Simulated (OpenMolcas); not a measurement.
# Pt²⁺ among point charges: CASSCF levels and susceptibility

Aim: the splitting of the states of Pt²⁺ in the field of 6 point charges, its lowest levels with spin-orbit coupling and its magnetic susceptibility.

Program: OpenMolcas 26.06. Level of theory: state-averaged CASSCF, spin-orbit coupling by RASSI with atomic mean-field integrals. These are calculated values, not measurements, unless marked.

1 further run of the same task is left out (it didn't finish).

### 1 Starting point

| Quantity | Value |
| --- | --- |
| Species | Pt²⁺ (platinum, Z = 78, 76 electrons) |
| Basis | ANO-RCC-VTZP [8s7p5d3f1g], 84 functions |
| Scalar Hamiltonian | DKH2, point nucleus |
| Inactive shells | 1s 2s 2p 3s 3p 3d 4s 4p 4d 4f 5s 5p |
| Active space | 8 electrons in 5 orbitals (5d) |
| Some configurations of this space | 5d⁸ |
| Orbitals | optimised for each spin and parity, averaged over all roots |

Outer shells as boxes (Hund's rule):

5d8
```
5d [↑↓][↑↓][↑↓][↑ ][↑ ]
```

The ion sits among 6 point charges of -1.7 e arranged as a tetragonal octahedron (D4h), 1.95 Å from the ion, with the axial distance 1.872 Å. The active orbitals were held to one l.

The work runs as a chain of OpenMolcas steps in one folder; each step below is one input file. Labels, J, g values, rates, χT and fits are worked out afterwards by a script from the matrices that RASSI stores. The input lists half of the charges; inversion (Group=XYZ) makes the rest.

### 2 One- and two-electron integrals

Contents of a.inp:

```
&GATEWAY
Coord
1

Pt 0.0 0.0 0.0
Basis=ANO-RCC-VTZP
Group=XYZ
NoMove
AngMom=0.0 0.0 0.0
AMFI
XField
3 Angstrom 0
1.950000 0.000000 0.000000 -1.700000
0.000000 1.950000 0.000000 -1.700000
0.000000 0.000000 1.872000 -1.700000
&SEWARD
```

Launch:

```bash
$ OMP_NUM_THREADS=1 MOLCAS_MEM=1689 MOLCAS_PROJECT=a pymolcas a.inp > a.log
```

Output:

```text
Basis set label: PT.ANO-RCC...8S7P5D3F1G.

      Electronic valence basis set:
      ------------------
      Associated Effective Charge  78.000000 au
      Associated Actual Charge     78.000000 au
      Nuclear Model: Point charge

      Shell  nPrim  nBasis  Cartesian Spherical Contaminant
         s      24       8        X
         p      21       7        X
         d      15       5                 X
         f      11       3                 X
         g       4       1                 X
                  Relativistic Douglas-Kroll-Hess integrals:
                    - DKH order of Hamiltonian: 2
                    - DKH order of Properties : 0
                  Atomic mean-field integrals
```

### 3 CASSCF: triplets of even parity, 10 roots

Contents of a.inp:

```
&RASSCF
FileOrb=start.orb
Symmetry=1
Spin=3
nActEl=8 0 0
Inactive=15 19
Ras2=5 0
CIRoot=10 10 1
SDav=10
CIMx=300
Iter=120 100
PrWF=0.3
OrbListing=Nothing
MaxOrb=0
SupSym
1
25 4 5 6 7 8 10 11 12 13 14 16 17 18 19 20 24 25 26 27 28 29 30 31 32
33
0
>>> COPY $Project.JobIph JOB001
```

Launch:

```bash
$ OMP_NUM_THREADS=1 MOLCAS_MEM=1689 MOLCAS_PROJECT=a pymolcas a.inp > a.log
```

start.orb holds the contracted functions of the basis, ordered by shell, or the orbitals of the step before.

Output, cut to the lines that bear on the results:

```text
[...]
      Number of active orbitals                  5
[...]
      Spin quantum number                      1.0
[...]
      Active orbitals                            5   0
[...]
      Number of CSFs                            10
      Number of root(s) required                10
[...]
      Convergence after 10 iterations
[...]
      Natural orbitals and occupation numbers for root  1
      sym 1:   2.000000   2.000000   1.000000   2.000000   1.000000
      Natural orbitals and occupation numbers for root  2
      sym 1:   1.000000   2.000000   1.000000   2.000000   2.000000
      Natural orbitals and occupation numbers for root  3
      sym 1:   2.000000   1.784375   1.784375   1.215625   1.215625
::    RASSCF root number  1 Total energy: -18400.76952734
::    RASSCF root number  2 Total energy: -18400.71179205
::    RASSCF root number  3 Total energy: -18400.70863341
[...]
::    RASSCF root number  7 Total energy: -18400.66816669
::    RASSCF root number  8 Total energy: -18400.62235516
::    RASSCF root number  9 Total energy: -18400.62220233
::    RASSCF root number 10 Total energy: -18400.62220233
```

### 4 Reference wave functions, singlets of even parity, 15 roots

Contents of a.inp:

```
&RASSCF
FileOrb=start.orb
Symmetry=1
Spin=1
nActEl=8 0 0
Inactive=15 19
Ras2=5 0
CIRoot=15 15 1
SDav=15
CIMx=300
Iter=120 100
PrWF=0.3
OrbListing=Nothing
MaxOrb=0
SupSym
1
25 4 5 6 7 8 10 11 12 13 14 16 17 18 19 20 24 25 26 27 28 29 30 31 32
33
0
>>> COPY $Project.JobIph JOB002
```

Output, cut to the lines that bear on the results:

```text
[...]
      Number of active orbitals                  5
[...]
      Spin quantum number                      0.0
[...]
      Active orbitals                            5   0
[...]
      Number of CSFs                            15
      Number of root(s) required                15
[...]
      Convergence after  7 iterations
[...]
      Natural orbitals and occupation numbers for root  1
      sym 1:   1.971940   1.999999   0.530812   1.497250   1.999999
      Natural orbitals and occupation numbers for root  2
      sym 1:   2.000000   1.986762   1.013238   1.013238   1.986762
      Natural orbitals and occupation numbers for root  3
      sym 1:   1.959844   1.888363   1.584852   0.678579   1.888363
::    RASSCF root number  1 Total energy: -18400.70748444
::    RASSCF root number  2 Total energy: -18400.70384192
::    RASSCF root number  3 Total energy: -18400.65394948
[...]
::    RASSCF root number 12 Total energy: -18400.58030097
::    RASSCF root number 13 Total energy: -18400.58030097
::    RASSCF root number 14 Total energy: -18400.57923796
::    RASSCF root number 15 Total energy: -18400.48760675
```

### 5 RASSI: spin-orbit coupling between the states

Contents of a.inp:

```
&RASSI
NrOfJobIphs=2 10 15
1 2 3 4 5 6 7 8 9 10
1 2 3 4 5 6 7 8 9 10 11 12 13 14 15
IphNames
JOB001
JOB002
EJob
SpinOrbit
DIPRint=1.0
SOCoupling=1000.0
Subsets=2
Property=9
'ANGMOM' 1 'ANGMOM' 2 'ANGMOM' 3 'MLTPL  1' 1 'MLTPL  1' 2 'MLTPL  1' 3
'AMFI' 1 'AMFI' 2 'AMFI' 3
SOProperty=3
'ANGMOM' 1 'ANGMOM' 2 'ANGMOM' 3
```

Launch:

```bash
$ OMP_NUM_THREADS=1 MOLCAS_MEM=1689 MOLCAS_PROJECT=a pymolcas a.inp > a.log
```

Output:

```text
SPIN-FREE ENERGIES:
  (Shifted by EMIN (a.u.) =     -18400.7695273407)

 SF State       Relative EMIN(au)   Rel lowest level(eV)    D:o, cm**(-1)      L_eff

     1             0.0000000000        0.0000000000              0.0000         3.0
     2             0.0577352862        1.5710571726          12671.4307         3.0
     3             0.0608939357        1.6570084038          13364.6741         2.9
     4             0.0608939357        1.6570084038          13364.6741         2.9
    11             0.0620428991        1.6882732914          13616.8424         2.8
    12             0.0656854216        1.7873913788          14416.2837         2.7
     5             0.0911950343        2.4815433022          20014.9965         2.4
     6             0.0911950343        2.4815433022          20014.9965         2.4
     7             0.1013606518        2.7581638457          22246.0917         2.7
    13             0.1155778572        3.1450337132          25366.4076         3.7
    14             0.1168070095        3.1784806524          25636.1754         2.6
    15             0.1182237919        3.2170332640          25947.1231         2.9
    16             0.1182237919        3.2170332640          25947.1231         2.9
    17             0.1347000828        3.6653759812          29563.2510         3.7
    18             0.1347000828        3.6653759812          29563.2510         3.7
     8             0.1471721791        4.0047590113          32300.5598         1.5
     9             0.1473250121        4.0089178090          32334.1027         1.9
    10             0.1473250121        4.0089178090          32334.1027         1.9
    19             0.1499046571        4.0791135256          32900.2694         4.0
    20             0.1812153112        4.9311198255          39772.1636         3.4
    21             0.1823033483        4.9607268256          40010.9602         3.6
    22             0.1892263745        5.1491119637          41530.3888         3.6
    23             0.1892263745        5.1491119637          41530.3888         3.6
    24             0.1902893826        5.1780378882          41763.6921         3.4
    25             0.2819205940        7.6714501741          61874.4184         1.0
     Dipole printing threshold changed to   1.00000000E+00
Eigenvalues of complex Hamiltonian:
   -----------------------------------
  (Shifted by EMIN (a.u.) =     -18400.7695273407)

 SO State       Relative EMIN(au)   Rel lowest level(eV)    D:o, cm**(-1)     J-value

     1            -0.0143688744        0.0000000000              0.0000         3.2
     2            -0.0143627571        0.0001664610              1.3426         2.8
     3            -0.0143627571        0.0001664612              1.3426         2.8
     4             0.0279321510        1.1510695419           9284.0020         2.8
     5             0.0285683193        1.1683805613           9423.6248         3.1
     6             0.0400613918        1.4811229978          11946.0626         3.5
     7             0.0400613918        1.4811229974          11946.0626         3.5
     8             0.0475960396        1.6861512082          13599.7267         2.1
     9             0.0477954151        1.6915764929          13643.4845         1.9
    10             0.0539344526        1.8586282127          14990.8475         2.0
    11             0.0560372478        1.9158481864          15452.3577         2.0
    12             0.0628985701        2.1025542778          16958.2439         2.3
    13             0.0628985701        2.1025542775          16958.2439         2.3
    14             0.0645477764        2.1474314675          17320.2029         3.0
    15             0.0704436934        2.3078675417          18614.2071         2.3
    16             0.0854030615        2.7149326839          21897.4088         2.5
    17             0.0916746906        2.8855924076          23273.8723         2.0
    18             0.0916746906        2.8855924073          23273.8723         2.0
    19             0.1014690802        3.1521113239          25423.4924         1.5
    20             0.1038278332        3.2162962650          25941.1788         1.9
    21             0.1038278332        3.2162962646          25941.1788         1.9
    22             0.1061661328        3.2799246368          26454.3763         1.7
    23             0.1067212083        3.2950290108          26576.2013         2.3
    24             0.1067212083        3.2950290103          26576.2013         2.3
    25             0.1138401751        3.4887459669          28138.6339         3.1
    26             0.1203844002        3.6668234039          29574.9253         2.0
    27             0.1282796869        3.8816650998          31307.7404         1.9
    28             0.1353060879        4.0728632114          32849.8572         3.5
    29             0.1353060879        4.0728632110          32849.8572         3.5
    30             0.1468726472        4.3876053236          35388.4235         1.5
    31             0.1474686863        4.4038243736          35519.2390         1.3
    32             0.1529587455        4.5532164960          36724.1677         1.9
    33             0.1543851781        4.5920317025          37037.2335         1.4
    34             0.1546687882        4.5997491282          37099.4787         1.6
    35             0.1546687882        4.5997491283          37099.4787         1.6
    36             0.1594269561        4.7292254709          38143.7758         1.6
    37             0.1645509382        4.8686561284          39268.3599         2.6
    38             0.1666338405        4.9253347857          39725.5041         2.3
    39             0.1666338405        4.9253347860          39725.5041         2.3
    40             0.1924929300        5.6289964587          45400.9183         2.6
    41             0.1944903748        5.6833497018          45839.3067         2.3
Weights of the five most important spin-orbit-free states for each spin-orbit state.

 SO State  Total energy (au)           Spin-free states, spin, and weights
 -------------------------------------------------------------------------------------------------------
    1        -0.014369       1 1.0  0.8486    4 1.0  0.0656    3 1.0  0.0656   14 0.0  0.0140   21 0.0  0.0039
    2        -0.014363       1 1.0  0.8502    2 1.0  0.0667    4 1.0  0.0565   15 0.0  0.0123    6 1.0  0.0042
    3        -0.014363       1 1.0  0.8502    2 1.0  0.0667    3 1.0  0.0565   16 0.0  0.0123    5 1.0  0.0042
    4         0.027932      11 0.0  0.4046    4 1.0  0.2732    3 1.0  0.2732    8 1.0  0.0252    7 1.0  0.0162
    5         0.028568       2 1.0  0.4835   12 0.0  0.2526    3 1.0  0.1106    4 1.0  0.1106    9 1.0  0.0178
    6         0.040061       2 1.0  0.4242    3 1.0  0.1975    4 1.0  0.1789    7 1.0  0.0708    5 1.0  0.0612
    7         0.040061       2 1.0  0.4242    4 1.0  0.1975    3 1.0  0.1789    7 1.0  0.0708    6 1.0  0.0612
    8         0.047596      12 0.0  0.4246    5 1.0  0.1812    6 1.0  0.1812    3 1.0  0.0774    4 1.0  0.0774
    9         0.047795       4 1.0  0.3289    3 1.0  0.3289    6 1.0  0.1428    5 1.0  0.1428   19 0.0  0.0288
   10         0.053934       6 1.0  0.2547    5 1.0  0.2547   11 0.0  0.2334    4 1.0  0.0753    3 1.0  0.0753
   11         0.056037       3 1.0  0.3401    4 1.0  0.3401   14 0.0  0.0982    1 1.0  0.0836    6 1.0  0.0500
   12         0.062899       4 1.0  0.3080    2 1.0  0.2897    1 1.0  0.0954    7 1.0  0.0693    6 1.0  0.0677
```

These steps took 5.5 s in all on 1 thread of Arm Neoverse V2, shared host.

Spin-free states, with their symmetry labels:

| state | degeneracy | E (cm-1) | free-ion L (%) |
| --- | --- | --- | --- |
| 3B1 | 1 | 0 | F (100) |
| 3B2 | 1 | 12671 | F (100) |
| 3E | 2 | 13365 | F (98) |
| 1A1 | 1 | 13617 | D (63) |
| 1B1 | 1 | 14416 | D (69) |
| 3E | 2 | 20015 | F (65) |
| 3A2 | 1 | 22246 | F (82) |
| 1A1 | 1 | 25366 | G (86) |
| 1B2 | 1 | 25636 | D (76) |
| 1E | 2 | 25947 | D (61) |
| 1E | 2 | 29563 | G (85) |
| 3A2 | 1 | 32301 | P (82) |
| 3E | 2 | 32334 | P (63) |
| 1A2 | 1 | 32900 | G (100) |
| 1B1 | 1 | 39772 | G (69) |
| 1B2 | 1 | 40011 | G (76) |
| 1E | 2 | 41530 | G (76) |
| 1A1 | 1 | 41764 | G (68) |
| 1A1 | 1 | 61874 | S (90) |

With spin-orbit coupling:

```json
{"E (cm-1)": "0.0", "Degeneracy": "1", "Label": "B2", "2S+1": "3", "g": ""}
{"E (cm-1)": "1.3", "Degeneracy": "2", "Label": "E", "2S+1": "3", "g": "0.00 0.00 5.73"}
{"E (cm-1)": "9284", "Degeneracy": "1", "Label": "A1", "2S+1": "3", "g": ""}
{"E (cm-1)": "9424", "Degeneracy": "1", "Label": "B1", "2S+1": "3", "g": ""}
{"E (cm-1)": "11946", "Degeneracy": "2", "Label": "E", "2S+1": "3", "g": "0.00 0.00 0.33"}
{"E (cm-1)": "13600", "Degeneracy": "1", "Label": "B1", "2S+1": "3", "g": ""}
{"E (cm-1)": "13643", "Degeneracy": "1", "Label": "A2", "2S+1": "3", "g": ""}
{"E (cm-1)": "14991", "Degeneracy": "1", "Label": "A1", "2S+1": "3", "g": ""}
{"E (cm-1)": "15452", "Degeneracy": "1", "Label": "B2", "2S+1": "3", "g": ""}
{"E (cm-1)": "16958", "Degeneracy": "2", "Label": "E", "2S+1": "3", "g": "0.00 0.00 0.58"}
{"E (cm-1)": "17320", "Degeneracy": "1", "Label": "A1", "2S+1": "3", "g": ""}
{"E (cm-1)": "18614", "Degeneracy": "1", "Label": "B1", "2S+1": "3", "g": ""}
{"E (cm-1)": "21897", "Degeneracy": "1", "Label": "A2", "2S+1": "3", "g": ""}
{"E (cm-1)": "23274", "Degeneracy": "2", "Label": "E", "2S+1": "3", "g": "0.00 0.00 0.92"}
{"E (cm-1)": "25423", "Degeneracy": "1", "Label": "B2", "2S+1": "3", "g": ""}
{"E (cm-1)": "25941", "Degeneracy": "2", "Label": "E", "2S+1": "3", "g": "0.00 0.00 0.31"}
{"E (cm-1)": "26454", "Degeneracy": "1", "Label": "B2", "2S+1": "3", "g": ""}
{"E (cm-1)": "26576", "Degeneracy": "2", "Label": "E", "2S+1": "3", "g": "0.00 0.00 2.03"}
{"E (cm-1)": "28139", "Degeneracy": "1", "Label": "A1", "2S+1": "1", "g": ""}
{"E (cm-1)": "29575", "Degeneracy": "1", "Label": "B1", "2S+1": "3", "g": ""}
{"E (cm-1)": "31308", "Degeneracy": "1", "Label": "A1", "2S+1": "3", "g": ""}
{"E (cm-1)": "32850", "Degeneracy": "2", "Label": "E", "2S+1": "1", "g": "0.00 0.00 1.43"}
{"E (cm-1)": "35388", "Degeneracy": "1", "Label": "A2", "2S+1": "3", "g": ""}
{"E (cm-1)": "35519", "Degeneracy": "1", "Label": "A1", "2S+1": "3", "g": ""}
```

Principal g values are given for doublets only; a zero marks a field direction without first-order Zeeman splitting.

Powder χT (cm³ K/mol): 1.92 at 2 K, 2.02 at 5 K, 2.03 at 10 K, 2.04 at 20 K, 2.04 at 50 K, 2.05 at 100 K, 2.06 at 150 K, 2.07 at 200 K, 2.07 at 250 K, 2.08 at 300 K.

Orbitals of the lowest block (energies include the constant potential of the surroundings):

| shell | space | energy (hartree) | mean occupation | ⟨r²⟩ (bohr²) |
| --- | --- | --- | --- | --- |
| 1s | inactive | -2888.2630 | 2.000 | 0.000375 |
| 2s | inactive | -511.6635 | 2.000 | 0.00612 |
| 2p | inactive | -445.4297 | 6.000 | 0.00512 |
| 3s | inactive | -121.1606 | 2.000 | 0.0398 |
| 3p | inactive | -101.4121 | 6.000 | 0.0407 |
| 3d | inactive | -78.9059 | 10.000 | 0.0340 |
| 4s | inactive | -25.8008 | 2.000 | 0.195 |
| 4p | inactive | -19.1723 | 6.000 | 0.220 |
| 4d | inactive | -10.7455 | 10.000 | 0.253 |
| 4f | inactive | -1.3855 | 14.000 | 0.318 |
| 5s | inactive | -2.4232 | 2.000 | 1.05 |
| 5p | inactive | -0.5772 | 6.000 | 1.38 |
| 5d | RAS2 |  | 8.000 | 3.02 |

### 6 What came out

| quantity | value |
| --- | --- |
| method | CASSCF |
| spin-free ground state | 3B1, 1-fold in its orbital part |
| first state of the same spin within the active space | 3B2 at 12700 cm⁻¹ |
| lowest level | 1-fold B2 |
| next level | 1.3 cm⁻¹ |
| χT at 300 K | 2.08 cm³ K/mol |
| effective moment at 300 K | 4.08 μB |

What this shows: The spin-free ground state (3B1) comes to 100 % from free-ion F terms and keeps the highest spin of the shell. χT at 300 K is 2.08, against 1.00 cm³ K/mol for the spin alone, so orbital moment adds to it. The field of point charges can differ much from that of real complexes. This is an electrostatic model: the charges have no orbitals.
